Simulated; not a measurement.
# Sr6Os: what a guessed cell relaxes into

The task: take a trial cell of Sr6Os to zero force and stress.

Computed with an electronic-structure code (DFT PBE, scalar-relativistic, plane waves, PAW, unless a step's input says otherwise).

### 1 The starting structure

Symmetry: Pm-3m, No. 221, cubic system. The conventional cell has a = 5.692 Å, b = 5.692 Å, c = 5.692 Å, α = 90.00°, β = 90.00°, γ = 90.00°. Sr (site symmetry 4mm) has 5 Sr at 2.30 to 2.40 Å as nearest neighbours. Os (site symmetry m-3m) is surrounded by 24 Sr at 4.19 Å.

Coordinates:

```cif
data_structure
_symmetry_space_group_name_H-M 'P 1'
_symmetry_Int_Tables_number 1
_cell_length_a 5.6919
_cell_length_b 5.6919
_cell_length_c 5.6919
_cell_angle_alpha 90.000
_cell_angle_beta 90.000
_cell_angle_gamma 90.000
_cell_volume 184.40
loop_
_atom_site_label
_atom_site_type_symbol
_atom_site_fract_x
_atom_site_fract_y
_atom_site_fract_z
_atom_site_occupancy
Sr1 Sr 0.79832 0.50000 0.50000 1
Sr2 Sr 0.20168 0.50000 0.50000 1
Sr3 Sr 0.50000 0.50000 0.79832 1
Sr4 Sr 0.50000 0.50000 0.20168 1
Sr5 Sr 0.50000 0.20168 0.50000 1
Sr6 Sr 0.50000 0.79832 0.50000 1
Os1 Os 0.00000 0.00000 0.00000 1
```

A structure generator made this guess: species swapped into a database cell of EuB6 (Pm-3m, No. 221), with Os on the Eu sites and Sr on the B sites. Lengths come from tabulated atomic sizes and are only a guess.

### 2 The guess as it stands, on a coarse mesh

input.yaml

```yaml
crystal:
  lattice:
    - [5.69185166, 0.0, 0.0]
    - [0.0, 5.69185166, 0.0]
    - [0.0, 0.0, 5.69185166]
  atoms:
    - { symbol: Sr, position: [0.79831719, 0.5, 0.5] }
    - { symbol: Sr, position: [0.20168281, 0.5, 0.5] }
    - { symbol: Sr, position: [0.5, 0.5, 0.79831719] }
    - { symbol: Sr, position: [0.5, 0.5, 0.20168281] }
    - { symbol: Sr, position: [0.5, 0.20168281, 0.5] }
    - { symbol: Sr, position: [0.5, 0.79831719, 0.5] }
    - { symbol: Os, position: [0.0, 0.0, 0.0] }
basis:
  ecutwfc: 420
kpoints:
  mp_grid: { grid: [4, 4, 4] }
hamiltonian:
  xc: pbe
scf:
  occupations: { method: gaussian, width: 0.1 }
  lower_state_search: "off"
output:
  forces: true
  stress: true
  eigenvalues: true
```

Run with:

```sh
$ dft run input.yaml --threads 1 --pin off --max-ram 2048MiB --backend cpu --events-out ev --progress --plain --runs-dir out
```

What it wrote, shortened:

```text
Warning: RAYON_NUM_THREADS=1 ignored (pool sized by the plan → 1); use --threads N
[...]
Pseudopotentials: kind: paw
Pseudopotential: Sr, paw, valence charge 10, recommended cutoff 420 eV (normal), Sr.paw
Pseudopotential: Os, paw, valence charge 16, recommended cutoff 420 eV (normal), Os.paw
Functional definition: PBE
[...]
Crystal: 7 atoms, lattice volume = 184.400 Å³
Basis set: ecut = 420 eV, 3695 PW (Γ), exchange–correlation on 80×80×80 points (8 copies of the dense FFT grid, shifted against one another)
Bands: 46, of which v1, the nominal top of the filled ones, is band 38 counted from 1 (37 counted from 0)
Symmetry: 48 space group operations
Space group: Pm-3m (ITA 221), of the structure as read, at distance tolerance 5.7e-5 Å
k-points: 10 of 64
[...]
SCF iter   1: F=—  HF=-32620.509014 eV  |F-HF|=—  |Δ(HF+E_count)|=         —  Δρ=7.77e-2  dr2=4.31e1  ethr=1.77e-3  ⟨swp⟩=12.6  Hψ=3201  notcnv=0
[...]
SCF iter  10: F=-32611.615610 eV  HF=-32611.615610 eV  |F-HF|=1.92e-8  |Δ(HF+E_count)|=   1.91e-8  Δρ=4.28e-6  dr2=4.73e-8  ethr=1.32e-10  ⟨swp⟩=15.6  Hψ=2793  notcnv=0
[...]
SCF converged after 10 iterations
Free energy (F): -32611.615610 eV
[...]
E sigma→0 (E₀):  -32611.591431 eV
Entropy (-TS):   -0.048358 eV (-6.908 meV/atom)
Fermi energy:    11.123400 eV
[...]
--- Forces (eV/Å), atoms counted from 1 ---
  atom   1  Sr     4.89047209    -0.00000000     0.00000000
  atom   2  Sr    -4.89047209     0.00000000     0.00000000
  atom   3  Sr     0.00000000     0.00000000     4.89047209
  atom   4  Sr     0.00000000     0.00000000    -4.89047209
  atom   5  Sr    -0.00000000    -4.89047209     0.00000000
  atom   6  Sr     0.00000000     4.89047209     0.00000000
  atom   7  Os    -0.00000000     0.00000000     0.00000000
[...]
--- Stress (GPa, compression-positive) ---
       42.159828       0.000000      -0.000000
        0.000000      42.159828       0.000000
        0.000000       0.000000      42.159828
  P = ⅓ Tr σ = 42.1598 GPa (421.598 kbar)
--- Band table (eV; the first three rows and the last of 10) ---
[...]
```

It took 3.7 s on 1 thread of Intel Xeon 6975P-C (Granite Rapids), shared host; peak memory 0.44 GiB.

The probe gives pressure 42.2 GPa, largest force 4.89 eV/Å, gap on this mesh none (metal). A cheap, loose relaxation comes first.

### 3 Rough relaxation on the coarse mesh

input.yaml, as its differences from that of step 2:

```diff
@@ -26 +26,6 @@
   eigenvalues: true
+relax:
+  adjacent_minimum: "off"
+  f_tol: 0.04
+  max_steps: 70
+  cell: { stress_tol: 0.4 }
```

Run with:

```sh
$ dft run input.yaml --threads 1 --pin off --max-ram 2048MiB --backend cpu --events-out ev --progress --plain --runs-dir out
```

What it wrote:

```text
Warning: RAYON_NUM_THREADS=1 ignored (pool sized by the plan → 1); use --threads N
Engine: dft, x86_64-unknown-linux-gnu
Pseudopotentials: kind: paw
Pseudopotential: Sr, paw, valence charge 10, recommended cutoff 420 eV (normal), Sr.paw
Pseudopotential: Os, paw, valence charge 16, recommended cutoff 420 eV (normal), Os.paw
Functional definition: PBE
  parameter kappa = 0.804
  parameter beta = 0.06672455060314922
  exchange = pbe_x(kappa = kappa, mu = beta*pi^2/3)
  correlation = pbe_c(beta = beta)
Crystal: 7 atoms, lattice volume = 184.400 Å³
Basis set: ecut = 420 eV, 3695 PW (Γ), exchange–correlation on 80×80×80 points (8 copies of the dense FFT grid, shifted against one another)
Bands: 46, of which v1, the nominal top of the filled ones, is band 38 counted from 1 (37 counted from 0)
Symmetry: 48 space group operations
Space group: Pm-3m (ITA 221), of the structure as read, at distance tolerance 5.7e-5 Å
k-points: 10 of 64
Non-local potential: Sr, projectors of the file, l = 0: 3, l = 1: 2, l = 2: 2
Non-local potential: Os, projectors of the file, l = 0: 3, l = 1: 2, l = 2: 2, l = 3: 1
PAW form: soft (Blöchl's): semilocal exchange-correlation on the pseudo side does not see the compensation charge
PAW one-centre angular grid: Sr, 110 points (default); XC on 64 Gauss nodes
PAW one-centre angular grid: Os, 590 points (default); XC on 64 Gauss nodes
Initial density: superposition of atomic densities (neutral atoms: chi_scale 0, normalization atom), corrected by the library's trained network
Initial wavefunctions: pseudopotential atomic-orbital guess
Functional: x = pbe(κ = 0.804, μ = 0.2195149727645171), c = pbe(β = 0.06672455060314922)
SCF iter   1: F=—  HF=-32620.508709 eV  |F-HF|=—  |Δ(HF+E_count)|=         —  Δρ=7.77e-2  dr2=4.31e1  ethr=1.77e-3  ⟨swp⟩=12.7  Hψ=3208  notcnv=0
preconditioner: auto → Kerker (q_TF=auto, 2.354 Å⁻¹)  [metal: Δε(μ)=0.021 eV  Ē_g=2.211 eV  σ=0.100 eV  W_gap=0.12  n_scr=32 (ndim 8)  ℏωp=12.2 eV  f_vac=0.000  D(μ)=22.94/eV (n_scr^D=340)]
SCF iter   2: F=—  HF=-32615.377552 eV  |F-HF|=—  |Δ(HF+E_count)|=    5.13e0  Δρ=7.79e-2  dr2=2.24e1  ethr=1.77e-3  ⟨swp⟩=4.4  Hψ=1014  notcnv=0  defer=16
SCF iter   3: F=—  HF=-32612.561138 eV  |F-HF|=—  |Δ(HF+E_count)|=    2.82e0  Δρ=2.57e-2  dr2=3.65e0  ethr=1.77e-3  ⟨swp⟩=4.0  Hψ=1063  notcnv=0  defer=23
SCF iter   4: F=—  HF=-32611.624370 eV  |F-HF|=—  |Δ(HF+E_count)|=   9.37e-1  Δρ=5.78e-3  dr2=1.41e-1  ethr=1.77e-3  ⟨swp⟩=4.4  Hψ=836  notcnv=0  defer=23
SCF iter   5: F=—  HF=-32611.615843 eV  |F-HF|=—  |Δ(HF+E_count)|=   8.53e-3  Δρ=1.65e-3  dr2=1.29e-2  ethr=1.85e-4  ⟨swp⟩=3.2  Hψ=740  notcnv=0  defer=19
SCF iter   6: F=—  HF=-32611.616032 eV  |F-HF|=—  |Δ(HF+E_count)|=   1.89e-4  Δρ=7.84e-4  dr2=2.90e-3  ethr=1.70e-5  ⟨swp⟩=2.6  Hψ=693  notcnv=0  defer=19
SCF iter   7: F=—  HF=-32611.616084 eV  |F-HF|=—  |Δ(HF+E_count)|=   5.14e-5  Δρ=1.43e-4  dr2=6.10e-5  ethr=3.81e-6  ⟨swp⟩=1.5  Hψ=453  notcnv=0  defer=19
SCF iter   8: F=—  HF=-32611.615612 eV  |F-HF|=—  |Δ(HF+E_count)|=   4.72e-4  Δρ=1.05e-4  dr2=7.26e-5  ethr=8.03e-8  ⟨swp⟩=2.5  Hψ=721  notcnv=0  defer=19
SCF iter   9: F=—  HF=-32611.615610 eV  |F-HF|=—  |Δ(HF+E_count)|=   1.84e-6  Δρ=2.60e-5  dr2=3.64e-6  ethr=8.03e-8  ⟨swp⟩=1.1  Hψ=442  notcnv=0  defer=19
SCF iter  10: F=-32611.615610 eV  HF=-32611.615610 eV  |F-HF|=9.57e-9  |Δ(HF+E_count)|=   6.84e-8  Δρ=4.24e-6  dr2=3.69e-8  ethr=1.32e-10  ⟨swp⟩=15.8  Hψ=2761  notcnv=0
SCF 1 converged in 10 iterations: F = -32611.615610 eV  dr2 = 3.69e-8
relax step   1: F+E_penalty+E_count = -32611.61560982 eV  Δ(F+E_penalty+E_count) = +0.000e0 eV  max|allowed force component| = 4.890e0 eV/Å  Δτ_max = 0.0000 Å  P = +42.160 GPa  Ω = 184.400 Å³  (10 SCF iters, dr2 threshold 1.00e-7 eV, accepted)
[... from here on, the SCF cycles and remarks between the steps are left out ...]
relax step   2: F+E_penalty+E_count = -32617.74090281 eV  Δ(F+E_penalty+E_count) = -6.125e0 eV  max|allowed force component| = 1.055e-2 eV/Å  Δτ_max = 0.0424 Å  P = +23.046 GPa  Ω = 212.992 Å³  energy of the carried Pulay correction = -3.945e-3 eV  (13 SCF iters, dr2 threshold 7.00e-7 eV, accepted)
relax step   3: F+E_penalty+E_count = -32621.21047482 eV  Δ(F+E_penalty+E_count) = -3.470e0 eV  max|allowed force component| = 4.155e-1 eV/Å  Δτ_max = 0.0029 Å  P = +13.886 GPa  Ω = 244.058 Å³  energy of the carried Pulay correction = -7.640e-3 eV  (13 SCF iters, dr2 threshold 7.00e-7 eV, accepted)
relax step   4: F+E_penalty+E_count = -32623.60626635 eV  Δ(F+E_penalty+E_count) = -2.396e0 eV  max|allowed force component| = 7.543e-1 eV/Å  Δτ_max = 0.0001 Å  P = +8.731 GPa  Ω = 278.943 Å³  energy of the carried Pulay correction = -1.121e-2 eV  (15 SCF iters, dr2 threshold 7.00e-7 eV, accepted)
relax step   5: F+E_penalty+E_count = -32625.35111148 eV  Δ(F+E_penalty+E_count) = -1.745e0 eV  max|allowed force component| = 7.305e-1 eV/Å  Δτ_max = 0.0140 Å  P = +6.019 GPa  Ω = 316.012 Å³  energy of the carried Pulay correction = -1.448e-2 eV  (13 SCF iters, dr2 threshold 7.00e-7 eV, accepted)
relax step   6: F+E_penalty+E_count = -32626.66749263 eV  Δ(F+E_penalty+E_count) = -1.316e0 eV  max|allowed force component| = 3.896e-1 eV/Å  Δτ_max = 0.0245 Å  P = +3.609 GPa  Ω = 356.230 Å³  energy of the carried Pulay correction = -1.754e-2 eV  (16 SCF iters, dr2 threshold 7.00e-7 eV, accepted)
relax step   7: F+E_penalty+E_count = -32627.28992777 eV  Δ(F+E_penalty+E_count) = -6.224e-1 eV  max|allowed force component| = 1.854e-1 eV/Å  Δτ_max = 0.0252 Å  P = +0.811 GPa  Ω = 399.713 Å³  energy of the carried Pulay correction = -2.040e-2 eV  (16 SCF iters, dr2 threshold 7.00e-7 eV, accepted)
relax step   8: F+E_penalty+E_count = -32627.32751485 eV  Δ(F+E_penalty+E_count) = -3.759e-2 eV  max|allowed force component| = 4.691e-2 eV/Å  Δτ_max = 0.0077 Å  P = -0.101 GPa  Ω = 414.169 Å³  energy of the carried Pulay correction = -2.127e-2 eV  (10 SCF iters, dr2 threshold 7.00e-7 eV, accepted)
relax step   9: F+E_penalty+E_count = -32627.32832632 eV  Δ(F+E_penalty+E_count) = -8.115e-4 eV  max|allowed force component| = 1.449e-2 eV/Å  Δτ_max = 0.0024 Å  P = +0.017 GPa  Ω = 412.571 Å³  energy of the carried Pulay correction = -2.117e-2 eV  (7 SCF iters, dr2 threshold 1.38e-7 eV, accepted)
relax step  10: F+E_penalty+E_count = -32629.14373168 eV  Δ(F+E_penalty+E_count) = -1.815e0 eV  max|allowed force component| = 8.977e-3 eV/Å  Δτ_max = 0.0000 Å  P = +4.480 GPa  Ω = 412.571 Å³  stress off target by 4.48e0 GPa  SCF on the basis re-selected at this cell (its energy is not comparable with the rows above)  (11 SCF iters)
relax step  11: F+E_penalty+E_count = -32630.35461740 eV  Δ(F+E_penalty+E_count) = -1.211e0 eV  max|allowed force component| = 1.380e-1 eV/Å  Δτ_max = 0.0071 Å  P = +3.616 GPa  Ω = 460.490 Å³  energy of the carried Pulay correction = -1.591e-3 eV  (19 SCF iters, dr2 threshold 7.00e-7 eV, accepted)
relax step  12: F+E_penalty+E_count = -32631.42681542 eV  Δ(F+E_penalty+E_count) = -1.072e0 eV  max|allowed force component| = 1.823e-1 eV/Å  Δτ_max = 0.0179 Å  P = +2.954 GPa  Ω = 511.936 Å³  energy of the carried Pulay correction = -3.528e-3 eV  (19 SCF iters, dr2 threshold 7.00e-7 eV, accepted)
relax step  13: F+E_penalty+E_count = -32632.34873047 eV  Δ(F+E_penalty+E_count) = -9.219e-1 eV  max|allowed force component| = 7.858e-2 eV/Å  Δτ_max = 0.0264 Å  P = +2.235 GPa  Ω = 566.964 Å³  energy of the carried Pulay correction = -5.271e-3 eV  (15 SCF iters, dr2 threshold 7.00e-7 eV, accepted)
relax step  14: F+E_penalty+E_count = -32633.07320429 eV  Δ(F+E_penalty+E_count) = -7.245e-1 eV  max|allowed force component| = 1.390e-1 eV/Å  Δτ_max = 0.0150 Å  P = +1.572 GPa  Ω = 627.484 Å³  energy of the carried Pulay correction = -6.888e-3 eV  (13 SCF iters, dr2 threshold 7.00e-7 eV, accepted)
relax step  15: F+E_penalty+E_count = -32633.59238269 eV  Δ(F+E_penalty+E_count) = -5.192e-1 eV  max|allowed force component| = 4.597e-2 eV/Å  Δτ_max = 0.0275 Å  P = +0.928 GPa  Ω = 692.164 Å³  energy of the carried Pulay correction = -8.352e-3 eV  (14 SCF iters, dr2 threshold 7.00e-7 eV, accepted)
relax step  16: F+E_penalty+E_count = -32633.64882645 eV  Δ(F+E_penalty+E_count) = -5.644e-2 eV  max|allowed force component| = 6.277e-1 eV/Å  Δτ_max = 0.0461 Å  P = +0.061 GPa  Ω = 757.712 Å³  energy of the carried Pulay correction = -9.620e-3 eV  (13 SCF iters, dr2 threshold 7.00e-7 eV, accepted)
relax step  17: F+E_penalty+E_count = -32633.81290293 eV  Δ(F+E_penalty+E_count) = -1.641e-1 eV  max|allowed force component| = 5.149e-2 eV/Å  Δτ_max = 0.0631 Å  P = -0.100 GPa  Ω = 782.261 Å³  energy of the carried Pulay correction = -1.005e-2 eV  (9 SCF iters, dr2 threshold 7.00e-7 eV, accepted)
relax step  18: F+E_penalty+E_count = -32633.81533117 eV  Δ(F+E_penalty+E_count) = -2.428e-3 eV  max|allowed force component| = 1.114e-2 eV/Å  Δτ_max = 0.0088 Å  P = +0.094 GPa  Ω = 763.331 Å³  energy of the carried Pulay correction = -9.720e-3 eV  (9 SCF iters, dr2 threshold 1.66e-7 eV, accepted)
relax step  19: F+E_penalty+E_count = -32634.26131119 eV  Δ(F+E_penalty+E_count) = -4.460e-1 eV  max|allowed force component| = 1.287e-2 eV/Å  Δτ_max = 0.0000 Å  P = +0.855 GPa  Ω = 763.331 Å³  stress off target by 8.55e-1 GPa  SCF on the basis re-selected at this cell (its energy is not comparable with the rows above)  (10 SCF iters)
relax step  20: F+E_penalty+E_count = -32634.57896274 eV  Δ(F+E_penalty+E_count) = -3.177e-1 eV  max|allowed force component| = 1.569e-5 eV/Å  Δτ_max = 0.0099 Å  P = +0.557 GPa  Ω = 836.885 Å³  energy of the carried Pulay correction = -1.212e-3 eV  (15 SCF iters, dr2 threshold 7.00e-7 eV, accepted)
relax step  21: F+E_penalty+E_count = -32634.79096444 eV  Δ(F+E_penalty+E_count) = -2.120e-1 eV  max|allowed force component| = 5.706e-2 eV/Å  Δτ_max = 0.0128 Å  P = +0.342 GPa  Ω = 915.019 Å³  energy of the carried Pulay correction = -2.848e-3 eV  (16 SCF iters, dr2 threshold 7.00e-7 eV, accepted)
relax step  22: F+E_penalty+E_count = -32634.90898618 eV  Δ(F+E_penalty+E_count) = -1.180e-1 eV  max|allowed force component| = 2.397e-2 eV/Å  Δτ_max = 0.0011 Å  P = +0.136 GPa  Ω = 995.738 Å³  energy of the carried Pulay correction = -4.311e-3 eV  (16 SCF iters, dr2 threshold 2.03e-7 eV, accepted)
relax step  23: F+E_penalty+E_count = -32634.93104658 eV  Δ(F+E_penalty+E_count) = -2.206e-2 eV  max|allowed force component| = 3.844e-3 eV/Å  Δτ_max = 0.0007 Å  P = -0.012 GPa  Ω = 1056.715 Å³  energy of the carried Pulay correction = -5.291e-3 eV  (17 SCF iters, accepted)
relax step  24: F+E_penalty+E_count = -32634.95349926 eV  Δ(F+E_penalty+E_count) = -2.245e-2 eV  max|allowed force component| = 3.932e-3 eV/Å  Δτ_max = 0.0000 Å  P = +0.029 GPa  Ω = 1056.715 Å³  stress off target by 2.86e-2 GPa  SCF on the basis re-selected at this cell (its energy is not comparable with the rows above)  (9 SCF iters)
basis re-selected at this cell: Δ(F+E_penalty+E_count) = -2.245e-2 eV, ΔP = +0.041 GPa vs the last step (what re-selecting the basis moved, of the pressure what is left beyond the Pulay correction that the steps carried, after the strain that the cell walked since its last selection, with what the two solves' SCF thresholds leave and, on support functions, any second-order correction that the steps lacked; it is no measure of the basis error at this ecutwfc). The dense FFT grid was sized anew with the basis: this SCF ran on 72×72×72 points, the steps before it on 64×64×64, so part of this shift can come from that change (see relax.cell in the input reference). This SCF's stress stands 2.86e-2 GPa from its target on what of the cell is left free (relax.cell.stress_tol is 4.00e-1 GPa) and its largest allowed force component is 3.93e-3 eV/Å (relax.f_tol is 4.00e-2 eV/Å): within both
SCF converged after 9 iterations
Free energy (F): -32634.953499 eV
Harris-Foulkes:  -32634.953499 eV  (|F-HF|=1.64e-10)
Internal energy: -32634.653446 eV  (E = F + TS)
E sigma→0 (E₀):  -32634.803473 eV
Entropy (-TS):   -0.300053 eV (-42.865 meV/atom)
Fermi energy:    0.049457 eV
--- Per-component energies (eV) ---
  E_band       = -1600.260478
  E_kinetic    = 1994.064353
  E_local      = -10132.276366  (includes V_loc(G=0)·N_el)
  E_nonlocal   = 1222.224832
  E_hartree    = 3493.627068
  E_xc         = -1277.832564
  E_vxc        = -1217.127335  (∫ρ·V_xc dr)
  E_paw        = -25180.646817  (= ΣΔE_a)
  E_vpaw       = -454.400186  (= ΣTr[D̂ρ^β])
  E_aug_tail   = -0.000077  (compensation charges beyond the density's cutoff)
  E_ewald      = -2753.813876
  E_smearing   = -0.300053  (= −TS)
  E_closure    = 0.000000  (closes the sum)
  Σ components = -32634.953499   (vs F -32634.953499, Δ=0.00e0)
--- Forces (eV/Å), atoms counted from 1 ---
  atom   1  Sr    -0.00393249    -0.00000000    -0.00000000
  atom   2  Sr     0.00393249     0.00000000     0.00000000
  atom   3  Sr     0.00000000     0.00000000    -0.00393249
  atom   4  Sr     0.00000000    -0.00000000     0.00393249
  atom   5  Sr     0.00000000     0.00393249    -0.00000000
  atom   6  Sr    -0.00000000    -0.00393249     0.00000000
  atom   7  Os     0.00000000     0.00000000     0.00000000
  max |Σ_I F_I| component: 8.38e-18 eV/Å
--- Stress (GPa, compression-positive) ---
        0.028641       0.000000       0.000000
        0.000000       0.028641       0.000000
        0.000000       0.000000       0.028641
  P = ⅓ Tr σ = 0.0286 GPa (0.286 kbar)
--- Band table (eV; the first three rows and the last of 10) ---
  k-point 0: bands = ["-84.6030", "-44.0388", "-44.0388", "-44.0388", "-37.5382", "-37.5303", "-37.5303", "-37.5303", "-37.5303", "-37.5303", "-19.5534", "-19.5534", "-19.5534", "-19.5420", "-19.5420", "-19.5420", "-19.5230", "-19.5230", "-19.5230", "-19.5017", "-19.4931", "-19.4931", "-19.4931", "-19.4108", "-19.4108", "-19.3772", "-19.3772", "-19.3772", "-2.6947", "-0.9063", "-0.9063", "-0.9063", "-0.8128", "-0.7508", "-0.7508", "-0.0033", "0.0161", "0.0161", "0.0161", "0.0213", "0.0213", "0.3867", "0.3867", "0.3867", "0.6918", "0.8044"]
[... 3 lines left out ...]
--- Relaxed structure (21 steps of the walk, 21 accepted, 3 SCFs on fresh bases) ---
  F+E_penalty+E_count = -32634.95349926 eV   max|allowed force component| = 3.932e-3 eV/Å   (the final SCF, on the basis selected at the relaxed cell)
  cell:  # Å, volume = 1056.7149 Å³
    - [10.185584238741063, -4.991368439203584e-33, 9.244463733058731e-33]
    - [5.2481590984552204e-33, 10.185584238741063, -4.060502299416422e-33]
    - [6.612359475729509e-33, -2.519758343906634e-33, 10.185584238741063]
  atoms:
    - { symbol: Sr, position: [0.7924466024813905, 0.49999999999999994, 0.49999999999999994] }
    - { symbol: Sr, position: [0.20755339751860943, 0.49999999999999994, 0.49999999999999994] }
    - { symbol: Sr, position: [0.49999999999999994, 0.49999999999999994, 0.7924466024813905] }
    - { symbol: Sr, position: [0.49999999999999994, 0.49999999999999994, 0.20755339751860943] }
    - { symbol: Sr, position: [0.49999999999999994, 0.2075533975186094, 0.49999999999999994] }
    - { symbol: Sr, position: [0.49999999999999994, 0.7924466024813905, 0.49999999999999994] }
    - { symbol: Os, position: [-1.7524455278700372e-18, -2.8300362561876265e-19, -2.9660956915812714e-19] }
```

Wall time 3.9 min (1 thread of Intel Xeon 6975P-C (Granite Rapids), shared host); peak memory 1.1 GiB.

Relaxation path:

```
step  energy from step 1 (eV/cell)  largest force component (eV/Å)  pressure (GPa)  volume (Å³)
   1                        0.0000                          4.8904           42.16       184.40
   2                       -6.1253                          0.0105           23.05       212.99
   3                       -9.5949                          0.4155           13.89       244.06
   4                      -11.9907                          0.7543            8.73       278.94
   5                      -13.7355                          0.7305            6.02       316.01
   6                      -15.0519                          0.3896            3.61       356.23
   7                      -15.6743                          0.1854            0.81       399.71
   8                      -15.7119                          0.0469           -0.10       414.17
   9                      -15.7127                          0.0145            0.02       412.57
  10                      -17.5281                          0.0090            4.48       412.57
  11                      -18.7390                          0.1380            3.62       460.49
  12                      -19.8112                          0.1823            2.95       511.94
  13                      -20.7331                          0.0786            2.23       566.96
  14                      -21.4576                          0.1390            1.57       627.48
  15                      -21.9768                          0.0460            0.93       692.16
  16                      -22.0332                          0.6277            0.06       757.71
  17                      -22.1973                          0.0515           -0.10       782.26
  18                      -22.1997                          0.0111            0.09       763.33
  19                      -22.6457                          0.0129            0.86       763.33
  20                      -22.9634                          0.0000            0.56       836.89
  21                      -23.1754                          0.0571            0.34       915.02
  22                      -23.2934                          0.0240            0.14       995.74
  23                      -23.3154                          0.0038           -0.01      1056.71
  24                      -23.3379                          0.0039            0.03      1056.71
```

Step 1 is the start. Steps 10, 19, 24 each repeat the geometry before them on a plane-wave basis chosen anew, so the energy can jump there without any move.

|  | before | after | change |
| --- | --- | --- | --- |
| a (Å) | 5.692 | 10.186 | +79.0 % |
| b (Å) | 5.692 | 10.186 | +79.0 % |
| c (Å) | 5.692 | 10.186 | +79.0 % |
| volume (Å³/atom) | 26.34 | 150.96 | +473.1 % |
| shortest distance (Å) | 2.296 | 4.213 | +83.5 % |
| space group (0.01 Å) | Pm-3m | Pm-3m | same |

Forces and stress were held to the start's 48 operations: a distortion of lower symmetry was not tested.

(Continued in part 2 of 2.)
